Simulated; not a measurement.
# C3H6FIn: a spread of methods and bases

How do the results and run time of C3H6FIn respond when the settings are drawn wide?

Computed with an electronic-structure code, Gaussian basis. Level: the settings change from run to run.

1 further run of the same task is left out (for a known fault of the program).

### 1 The molecule

The structure was relaxed beforehand with PBE0-D4 in a triple-zeta def2 set. In takes a core potential in def2 sets; no spin-orbit term is included.

SMILES `C=[C](F)[InH][CH3]`, 11 atoms, charge 0, spin multiplicity 1.

Atoms are counted from 1 here; the program's logs count them from 0.

Bond lengths: C1–C2 1.327 Å, C1–H6 1.082 Å, C1–H7 1.086 Å, C2–F3 1.360 Å, C2–In4 2.161 Å, In4–C5 2.144 Å, In4–H8 1.726 Å, C5–H9 1.090 Å, C5–H10 1.093 Å, C5–H11 1.091 Å. Angles: C2–C1–H6 119.5°, C2–C1–H7 122.1°, H6–C1–H7 118.4°, C1–C2–F3 117.6°, C1–C2–In4 125.8°, F3–C2–In4 116.6°, C2–In4–C5 118.9°, C2–In4–H8 114.9°, C5–In4–H8 126.2°, In4–C5–H9 110.5°, In4–C5–H10 109.3°, In4–C5–H11 111.0°, H9–C5–H10 108.4°, H9–C5–H11 109.6°, H10–C5–H11 108.0°.

### 2 CAM-B3LYP/def2-mTZVP

This run has multiplicity 3, a point charge of -1.00 e beside it, D3(BJ) dispersion.

Input file in.yaml:

```yaml
crystal:
  periodic: [false, false, false]
  atoms:
    - {symbol: C, position_ang: [-0.922801, -0.151277, 2.389521]}
    - {symbol: C, position_ang: [-0.142459, -0.369361, 1.338571]}
    - {symbol: F, position_ang: [0.893304, -1.236570, 1.491666]}
    - {symbol: In, position_ang: [-0.367420, 0.534760, -0.611566]}
    - {symbol: C, position_ang: [1.009132, 0.000183, -2.166026]}
    - {symbol: H, position_ang: [-1.756184, 0.533797, 2.300999]}
    - {symbol: H, position_ang: [-0.754217, -0.640200, 3.344877]}
    - {symbol: H, position_ang: [-1.688179, 1.636022, -0.753664]}
    - {symbol: H, position_ang: [1.915919, -0.429833, -1.740911]}
    - {symbol: H, position_ang: [0.546104, -0.744517, -2.817833]}
    - {symbol: H, position_ang: [1.266801, 0.866985, -2.775616]}
basis:
  gaussian: {orbitals: def2-mTZVP, point_charges: [{charge: -1.00, position_ang: [5.191, 0.796, -0.461]}]}
magnetization: {spin_polarized: true, initial_magnetization: 2}
hamiltonian: {xc: {name: CAM-B3LYP}, dispersion: d3bj}
output: {forces: true}
```

Launch:

```bash
dft run in.yaml --threads 4 --pin off --events-out ev --progress --plain --max-ram 10444MiB
```

The log of the run (excerpt; [...] marks lines left out):

```text
Functional definition: CAM-B3LYP
  name "CAM-B3LYP"
  cite "Yanai, Tew & Handy, Chem. Phys. Lett. 393, 51 (2004) doi:10.1016/j.cplett.2004.06.011"
  cite "Iikura, Tsuneda, Yanai & Hirao, J. Chem. Phys. 115, 3540 (2001) doi:10.1063/1.1383587"
  cite "Becke, Phys. Rev. A 38, 3098 (1988) doi:10.1103/PhysRevA.38.3098"
  cite "Lee, Yang & Parr, Phys. Rev. B 37, 785 (1988) doi:10.1103/PhysRevB.37.785"
  cite "Vosko, Wilk & Nusair, Can. J. Phys. 58, 1200 (1980) doi:10.1139/p80-159"
[...]
  # Exact exchange under (alpha + beta erf(omega r))/r, Becke's under what is left of 1/r.
[...]
1327 factors; integrals over basis functions are off by at most 1.2e-3 eV
367 factors; integrals over basis functions are off by at most 9.0e-6 eV
[...]
mean field -11093.09794885 eV, -407.6638304482 hartree, gradient 2.4e-5 eV, S^2 2.006265; 2 other end points of the search recorded, 0 dependent functions left out
[...]
reference -11093.09810583 eV, -407.6638362174 hartree; 28, 26 occupied and 102, 104 virtual orbitals, 1327 factors
Total energy: -11093.27314648 eV, -407.6702688426 hartree
Atom 0 at    -0.922801    -0.151277     2.389521 Å, force    -4.285599     0.686552     7.220180 eV/Å
Atom 1 at    -0.142459    -0.369361     1.338571 Å, force     4.744823    -0.807529    -7.969953 eV/Å
Atom 2 at     0.893304    -1.236570     1.491666 Å, force    -0.749047     0.339383     0.647550 eV/Å
Atom 3 at    -0.367420     0.534760    -0.611566 Å, force     0.515392    -0.251677    -0.066842 eV/Å
Atom 4 at     1.009132     0.000183    -2.166026 Å, force    -0.097991    -0.161106    -0.085784 eV/Å
Atom 5 at    -1.756184     0.533797     2.300999 Å, force     0.096344    -0.071100     0.115506 eV/Å
Atom 6 at    -0.754217    -0.640200     3.344877 Å, force    -0.118984     0.069908    -0.028167 eV/Å
Atom 7 at    -1.688179     1.636022    -0.753664 Å, force    -0.147500     0.058777     0.130313 eV/Å
Atom 8 at     1.915919    -0.429833    -1.740911 Å, force    -0.007346     0.187068    -0.043502 eV/Å
Atom 9 at     0.546104    -0.744517    -2.817833 Å, force     0.037341     0.035040    -0.012258 eV/Å
Atom 10 at     1.266801     0.866985    -2.775616 Å, force     0.066598    -0.089661     0.103711 eV/Å
Dipole moment:     0.144926     0.042215     0.205021 e Å
```

Run time: 6 s. Hardware: 4 threads of Arm Neoverse V2, shared host; peak memory 0.54 GiB.

Largest force 9.311 eV/Å, dipole 1.22 D, ⟨S²⟩ 2.006.

### 3 wB97X/def2-SVP

Options: unrestricted orbitals, atoms shaken by 0.15 Å, a point charge of 0.50 e beside it, high accuracy, the search for lower states set to light.

Input file in.yaml:

```yaml
crystal:
  periodic: [false, false, false]
  atoms:
    - {symbol: C, position_ang: [-1.067670, -0.176930, 2.523877]}
    - {symbol: C, position_ang: [-0.226678, -0.232219, 1.451404]}
    - {symbol: F, position_ang: [1.237402, -1.189716, 1.322972]}
    - {symbol: In, position_ang: [-0.118783, 0.415651, -0.659668]}
    - {symbol: C, position_ang: [1.035804, 0.025149, -2.334508]}
    - {symbol: H, position_ang: [-1.408111, 0.404726, 1.935269]}
    - {symbol: H, position_ang: [-0.654819, -0.701933, 3.102133]}
    - {symbol: H, position_ang: [-1.670476, 1.637910, -0.438496]}
    - {symbol: H, position_ang: [1.848510, -0.306984, -1.737747]}
    - {symbol: H, position_ang: [0.569524, -0.892536, -2.651074]}
    - {symbol: H, position_ang: [1.083751, 0.695388, -2.575742]}
basis:
  gaussian: {orbitals: def2-SVP, point_charges: [{charge: 0.50, position_ang: [6.655, -0.820, -0.041]}]}
magnetization: {spin_polarized: true, initial_magnetization: 0}
hamiltonian: {xc: {name: wB97X}}
accuracy: high
scf: {lower_state_search: light}
```

Launched as before.

The log of the run (excerpt; [...] marks lines left out):

```text
Functional definition: wB97X
  name "wB97X"
  cite "Chai & Head-Gordon, J. Chem. Phys. 128, 084106 (2008) doi:10.1063/1.2834918"
  cite "Becke, J. Chem. Phys. 107, 8554 (1997) doi:10.1063/1.475007"
[...]
  # The coefficients of nought are those of the uniform gas.
[...]
      + exact_x_lr(omega)
[...]
      + integral(e_c_pw_opposite_spin*poly(b97_u_opposite, 1, cos1, cos2, cos3, cos4))
2740 factors; integrals over basis functions are off by at most 6.9e-9 eV
471 factors; integrals over basis functions are off by at most 2.6e-9 eV
[...]
mean field -11080.15638277 eV, -407.1882366670 hartree, gradient 7.8e-8 eV, S^2 0.000000; 0 other end points of the search recorded, 0 dependent functions left out
reference -11080.15637865 eV, -407.1882365156 hartree; 27, 27 occupied and 85, 85 virtual orbitals, 2740 factors
Total energy: -11080.15637865 eV, -407.1882365156 hartree
```

It took 26 s on 4 threads of Arm Neoverse V2, shared host; peak memory 1.4 GiB.

⟨S²⟩ 0.000.

### 4 BHLYP/ANO-RCC-VTZP

Set apart from the defaults: charge -1, multiplicity 2, D3(BJ) dispersion.

Input file in.yaml:

```yaml
crystal:
  periodic: [false, false, false]
  atoms:
    - {symbol: C, position_ang: [-0.922801, -0.151277, 2.389521]}
    - {symbol: C, position_ang: [-0.142459, -0.369361, 1.338571]}
    - {symbol: F, position_ang: [0.893304, -1.236570, 1.491666]}
    - {symbol: In, position_ang: [-0.367420, 0.534760, -0.611566]}
    - {symbol: C, position_ang: [1.009132, 0.000183, -2.166026]}
    - {symbol: H, position_ang: [-1.756184, 0.533797, 2.300999]}
    - {symbol: H, position_ang: [-0.754217, -0.640200, 3.344877]}
    - {symbol: H, position_ang: [-1.688179, 1.636022, -0.753664]}
    - {symbol: H, position_ang: [1.915919, -0.429833, -1.740911]}
    - {symbol: H, position_ang: [0.546104, -0.744517, -2.817833]}
    - {symbol: H, position_ang: [1.266801, 0.866985, -2.775616]}
basis:
  gaussian: {orbitals: ANO-RCC-VTZP}
total_charge: -1
magnetization: {spin_polarized: true, initial_magnetization: 1}
hamiltonian: {xc: {name: BHLYP}, dispersion: d3bj}
output: {forces: true}
```

Launched as before.

The log of the run (excerpt; [...] marks lines left out):

```text
Functional definition: BHLYP
  name "BHLYP"
  cite "Becke, J. Chem. Phys. 98, 1372 (1993) doi:10.1063/1.464304"
  cite "Becke, Phys. Rev. A 38, 3098 (1988) doi:10.1103/PhysRevA.38.3098"
  cite "Lee, Yang & Parr, Phys. Rev. B 37, 785 (1988) doi:10.1103/PhysRevB.37.785"
[...]
2211 factors; their error is unknown
[...]
mean field -165954.92998074 eV, -6098.7311885005 hartree, gradient 1.6e-5 eV, S^2 0.761064; 2 other end points of the search recorded, 0 dependent functions left out
[...]
reference -165954.93021852 eV, -6098.7311972388 hartree; 42, 41 occupied and 230, 231 virtual orbitals, 2211 factors
Total energy: -165955.24060731 eV, -6098.7426038165 hartree
Relativity: scalar
Atom 0 at    -0.922801    -0.151277     2.389521 Å, force     0.040476    -0.217735     0.499527 eV/Å
Atom 1 at    -0.142459    -0.369361     1.338571 Å, force    -0.464690     0.463635    -0.300517 eV/Å
Atom 2 at     0.893304    -1.236570     1.491666 Å, force     0.150697    -0.245913     0.346590 eV/Å
Atom 3 at    -0.367420     0.534760    -0.611566 Å, force    -0.295797     0.257315     0.247519 eV/Å
Atom 4 at     1.009132     0.000183    -2.166026 Å, force     0.276594    -0.335561    -0.744212 eV/Å
Atom 5 at    -1.756184     0.533797     2.300999 Å, force     0.301453    -0.239387     0.005496 eV/Å
Atom 6 at    -0.754217    -0.640200     3.344877 Å, force    -0.053186     0.125842    -0.215812 eV/Å
Atom 7 at    -1.688179     1.636022    -0.753664 Å, force    -0.079303     0.065793    -0.037462 eV/Å
Atom 8 at     1.915919    -0.429833    -1.740911 Å, force    -0.175429     0.145657    -0.132789 eV/Å
Atom 9 at     0.546104    -0.744517    -2.817833 Å, force     0.264114     0.215352     0.153989 eV/Å
Atom 10 at     1.266801     0.866985    -2.775616 Å, force     0.035070    -0.234999     0.177671 eV/Å
Dipole moment:     0.098702    -0.076728    -0.035391 e Å
```

Run time: 34 s. Hardware: 4 threads of Arm Neoverse V2, shared host; peak memory 1.7 GiB.

Largest force 0.862 eV/Å, ⟨S²⟩ 0.761.

(Continued in part 2 of 2.)
